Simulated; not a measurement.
**LiNbO3: a trial structure relaxed**

Where does LiNbO3 go from the start given, structure listed in a database for this formula (R-3c, No. 167)?

Computed with an electronic-structure code (DFT r2SCAN, scalar-relativistic, plane waves, PAW, unless a step's input says otherwise).

## (1) The system as given

It takes space group R-3c (No. 167, trigonal). The conventional cell has a = 5.269 Å, b = 5.269 Å, c = 13.903 Å, α = 90.00°, β = 90.00°, γ = 120.00°. Li (site symmetry 32) has 3 O at 2.00 Å as nearest neighbours. Nb (site symmetry -3) is surrounded by 6 O at 2.01 Å. Around O (site symmetry 2) lie 1 Li at 2.00 Å and 2 Nb at 2.01 Å.

Structure file:

```xyz
10
Lattice="2.6347 1.5212 4.6344 -2.6347 1.5212 4.6344 0.0000 -3.0423 4.6344" Properties=species:S:1:pos:R:3 pbc="T T T"
Li    0.0000    0.0000    3.4758
Li    0.0000    0.0000   10.4273
Nb    0.0000    0.0000    6.9515
Nb    0.0000    0.0000    0.0000
O    -0.6343   -1.5212    5.7930
O    -1.0002    1.3099    5.7930
O     0.6343    1.5212    8.1101
O    -1.6345   -0.2113    8.1101
O     1.0002   -1.3099    8.1101
O     1.6345    0.2113    5.7930
```

## (2) Quick check of gap, pressure and forces

input.yaml reads:

```yaml
crystal:
  lattice:
    - [2.6347188739, 1.5211556511, 4.6343661322]
    - [-2.6347188739, 1.5211556511, 4.6343661322]
    - [0.0, -3.0423113022, 4.6343661322]
  atoms:
    - { symbol: Li, position: [0.25, 0.25, 0.25] }
    - { symbol: Li, position: [0.75, 0.75, 0.75] }
    - { symbol: Nb, position: [0.5, 0.5, 0.5] }
    - { symbol: Nb, position: [0.0, 0.0, 0.0] }
    - { symbol: O, position: [0.12963, 0.37037, 0.75] }
    - { symbol: O, position: [0.37037, 0.75, 0.12963] }
    - { symbol: O, position: [0.87037, 0.62963, 0.25] }
    - { symbol: O, position: [0.25, 0.87037, 0.62963] }
    - { symbol: O, position: [0.62963, 0.25, 0.87037] }
    - { symbol: O, position: [0.75, 0.12963, 0.37037] }
basis:
  ecutwfc: 500
kpoints:
  mp_grid: { grid: [6, 6, 6] }
hamiltonian:
  xc: r2scan
scf:
  occupations: { method: gaussian, width: 0.1 }
  lower_state_search: "off"
output:
  forces: true
  stress: true
  eigenvalues: true
```

The run is started by

```console
> dft run input.yaml --threads 1 --pin off --max-ram 3072MiB --backend cpu --events-out ev --progress --plain --runs-dir out
```

The log of the run (excerpt; [...] marks lines left out):

```text
[...]
SCF converged after 7 iterations
Free energy (F): -12960.915587 eV
[...]
E sigma→0 (E₀):  -12960.915587 eV
Fermi energy:    7.872993 eV
[...]
--- Forces (eV/Å), atoms counted from 1 ---
  atom   1  Li     0.00000000    -0.00000000    -0.00000000
  atom   2  Li    -0.00000000     0.00000000     0.00000000
  atom   3  Nb    -0.00000000     0.00000000     0.00000000
  atom   4  Nb     0.00000000     0.00000000     0.00000000
  atom   5  O      0.31017543     0.00000000    -0.00000000
  atom   6  O     -0.15508771    -0.26861980     0.00000000
  atom   7  O     -0.31017543    -0.00000000     0.00000000
  atom   8  O      0.15508771    -0.26861980    -0.00000000
[...]
--- Stress (GPa, compression-positive) ---
       -9.561431      -0.000000      -0.000000
       -0.000000      -9.561431      -0.000000
       -0.000000      -0.000000      -9.018671
  P = ⅓ Tr σ = -9.3805 GPa (-93.805 kbar)
--- Band table (eV; the first three rows and the last of 32) ---
[...]
```

Wall time 21 s (1 thread of Arm Neoverse V2, shared host); peak memory 0.84 GiB.

Read-out: pressure -9.4 GPa, largest force 0.31 eV/Å, gap on this mesh 2.80 eV. 

[end of part 1 of 3]
